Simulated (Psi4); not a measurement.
# wB97M-V/def2-SVPD run of SiHCl3 (trichlorosilane)

Aim: the energy change on altering one bond length of SiHCl3 (trichlorosilane) at wB97M-V/def2-SVPD, from 2 runs. 

The calculation is run with Psi4 1.11.

1 further run of the same task is left out (set aside as unsound or not needed).

**Experimental background.**

From NIST CCCBDB, for the gas: dipole moment 0.86 D.

How close the calculation comes is told below.

## Step 1: Starting point

SiHCl3 has 5 atoms, charge 0, and is taken as a singlet. As SMILES, `Cl[SiH](Cl)Cl`. The shape is that of a PBE0-D4/def2-TZVP optimisation.

Bond lengths: Cl1–Si2 2.030 Å, Si2–Cl3 2.030 Å, Si2–Cl4 2.030 Å, Si2–H5 1.469 Å. Angles: Cl1–Si2–Cl3 109.5°, Cl1–Si2–Cl4 109.5°, Cl3–Si2–Cl4 109.5°, Cl1–Si2–H5 109.5°, Cl3–Si2–H5 109.4°, Cl4–Si2–H5 109.4°.

## Step 2: The energy at wB97M-V/def2-SVPD

Input file cl3hsi_ase.py:

```python
import numpy as np
from ase.calculators.psi4 import Psi4
from ase import Atoms

atoms = Atoms(['Cl', 'Si', 'Cl', 'Cl', 'H'], positions=[
    [1.690930, -0.571430, 0.891880],
    [-0.081300, -0.012690, 0.075440],
    [0.017700, 1.933700, -0.491290],
    [-0.476020, -1.170520, -1.544190],
    [-1.151310, -0.179060, 1.068150],
])
calc = Psi4(atoms=atoms, method='wb97m-v', basis='def2-SVPD', memory='1600MB', num_threads=1, charge=0, multiplicity=1, label='calc')
calc.psi4.set_options({'puream': True, 'e_convergence': 1e-09, 'd_convergence': 1e-08, 'scf_type': 'pk', 'dft_radial_points': 99, 'dft_spherical_points': 590})
atoms.calc = calc

print(f'energy: {atoms.get_potential_energy():.6f} eV')
```

Launch:

```console
$ python cl3hsi_ase.py
```

calc.dat:

```text
[...]
  Running in c1 symmetry.
[...]
  Nuclear repulsion =  338.990847764318517
[...]
  Multiplicity = 1
[...]
  Nalpha       = 33
  Nbeta        = 33
[...]
    Number of basis functions: 113
[...]
   @RKS iter   1: -1670.22687932302711    4.28102e-02   2.41108e-03 ADIIS/DIIS
[...]
   @RKS iter  10: -1670.26603433622972   -7.27596e-12   2.27844e-09 DIIS
[...]
    Orbital Energies [Eh]
    ---------------------
    Doubly Occupied:
       1A   -101.876436     2A   -101.876428     3A   -101.876426
       4A    -66.528785     5A     -9.675568     6A     -9.675564
       7A     -9.675555     8A     -7.385357     9A     -7.385351
      10A     -7.385349    11A     -7.379477    12A     -7.379474
      13A     -7.379449    14A     -7.379438    15A     -7.379427
      16A     -7.379425    17A     -5.563852    18A     -3.883034
      19A     -3.883033    20A     -3.879656    21A     -1.007597
      22A     -0.967768    23A     -0.967764    24A     -0.670869
      25A     -0.544461    26A     -0.543145    27A     -0.543143
      28A     -0.471958    29A     -0.471955    30A     -0.447823
      31A     -0.447822    32A     -0.439430    33A     -0.431899
[...]
  @RKS Final Energy: -1670.26603433622972
   => Energetics <=
    Nuclear Repulsion Energy =            338.9908477643185165
    One-Electron Energy =               -2981.8140342417868851
    Two-Electron Energy =                1054.0525734051361724
    DFT Exchange-Correlation Energy =     -81.7666403848483441
    Empirical Dispersion Energy =           0.0000000000000000
    VV10 Nonlocal Energy =                  0.2712191209509485
    Total Energy =                      -1670.2660343362297226
[...]
 Multipole Moments:
 ------------------------------------------------------------------------------------
     Multipole            Electronic (a.u.)      Nuclear  (a.u.)        Total (a.u.)
 ------------------------------------------------------------------------------------
 L = 1.  Multiply by 2.5417464519 to convert [e a0] to [Debye]
 Dipole X            :          1.4262109           -1.6800177           -0.2538067
 Dipole Y            :          0.2218800           -0.2613269           -0.0394469
 Dipole Z            :         -1.3231987            1.5586836            0.2354849
 Magnitude           :                                                    0.3484639
[...]
```

On the terminal:

```text
energy: -45450.253824 eV
```

Wall time 37 s (1 thread of AMD EPYC 9R45 (Zen 5), shared host); peak memory 0.81 GiB.

## Step 3: The distorted shape

Input file calc.in:

```
memory 1600 MB

molecule {
  0 1
  Cl     1.611732    -2.128501     1.345252
  Si    -0.160498    -1.569761     0.528812
  Cl     0.017700     1.933700    -0.491290
  Cl    -0.555218    -2.727591    -1.090818
  H     -1.230508    -1.736131     1.521522
  symmetry c1
}

set basis def2-SVPD
set puream true
set e_convergence 1e-09
set d_convergence 1e-08
set scf_type pk
set dft_radial_points 99
set dft_spherical_points 590

E = energy('wb97m-v')
print_variables()
```

Launch:

```console
$ psi4 -i calc.in -o calc.out -n 1
```

calc.out:

```text
[...]
  Running in c1 symmetry.
[...]
  Nuclear repulsion =  282.676169915692697
[...]
  Multiplicity = 1
[...]
  Nalpha       = 33
  Nbeta        = 33
[...]
    Number of basis functions: 113
[...]
   @RKS iter   1: -1669.95537120748691   -2.67485e-01   3.76299e-03 DIIS/ADIIS
[...]
   @RKS iter  14: -1670.10837737537531   -5.11591e-11   7.10417e-09 DIIS
[...]
    Orbital Energies [Eh]
    ---------------------
    Doubly Occupied:
       1A   -101.931708     2A   -101.931691     3A   -101.787662
       4A    -66.598188     5A     -9.729985     6A     -9.729980
       7A     -9.582433     8A     -7.440103     9A     -7.440099
      10A     -7.434125    11A     -7.434124    12A     -7.433345
      13A     -7.433330    14A     -7.293445    15A     -7.286220
      16A     -7.286212    17A     -5.630657    18A     -3.950671
      19A     -3.949009    20A     -3.946067    21A     -1.044769
      22A     -1.016921    23A     -0.837693    24A     -0.713932
      25A     -0.583066    26A     -0.581714    27A     -0.536204
      28A     -0.500611    29A     -0.499808    30A     -0.488035
      31A     -0.353654    32A     -0.353131    33A     -0.353119
[...]
  @RKS Final Energy: -1670.10837737537531
   => Energetics <=
    Nuclear Repulsion Energy =            282.6761699156926966
    One-Electron Energy =               -2868.2954231787393837
    Two-Electron Energy =                 996.8632071762765463
    DFT Exchange-Correlation Energy =     -81.6267231783832869
    Empirical Dispersion Energy =           0.0000000000000000
    VV10 Nonlocal Energy =                  0.2743918897782347
    Total Energy =                      -1670.1083773753753121
[...]
 Multipole Moments:
 ------------------------------------------------------------------------------------
     Multipole            Electronic (a.u.)      Nuclear  (a.u.)        Total (a.u.)
 ------------------------------------------------------------------------------------
 L = 1.  Multiply by 2.5417464519 to convert [e a0] to [Debye]
 Dipole X            :          1.4603993           -1.7155545           -0.2551552
 Dipole Y            :         -1.9490440           -0.9599983           -2.9090423
 Dipole Z            :         -0.8197314            1.7621156            0.9423842
 Magnitude           :                                                    3.0685044
[...]
```

Wall time 48 s (1 thread of AMD EPYC 9R45 (Zen 5), shared host); peak memory 0.81 GiB.

## Step 4: Results

At wB97M-V/def2-SVPD:

| quantity | value |
| --- | --- |
| first shape: total energy | -1670.26603 Eh |
| first shape: dipole moment | 0.89 D |
| first shape: HOMO energy | -11.75 eV |
| first shape: LUMO energy | 1.14 eV |
| first shape: HOMO–LUMO gap | 12.89 eV |
| distorted shape: total energy | -1670.10838 Eh |
| distorted shape: dipole moment | 7.80 D |
| distorted shape: HOMO energy | -9.61 eV |
| distorted shape: LUMO energy | -3.66 eV |
| distorted shape: HOMO–LUMO gap | 5.95 eV |
| energy change with the Si2–Cl3 bond stretched from 2.030 to 3.653 Å | 4.290 eV |

In words: With the Si2–Cl3 bond stretched from 2.030 to 3.653 Å the energy rises by 4.29 eV (99 kcal/mol). The first shape isn't relaxed at this level, so the change isn't measured from a minimum. A restricted reference can't describe the breaking bond well at this length. Experiment gives 0.86 D for the dipole moment (NIST CCCBDB), so the computed value is 0.03 D (3.0 %) too high.
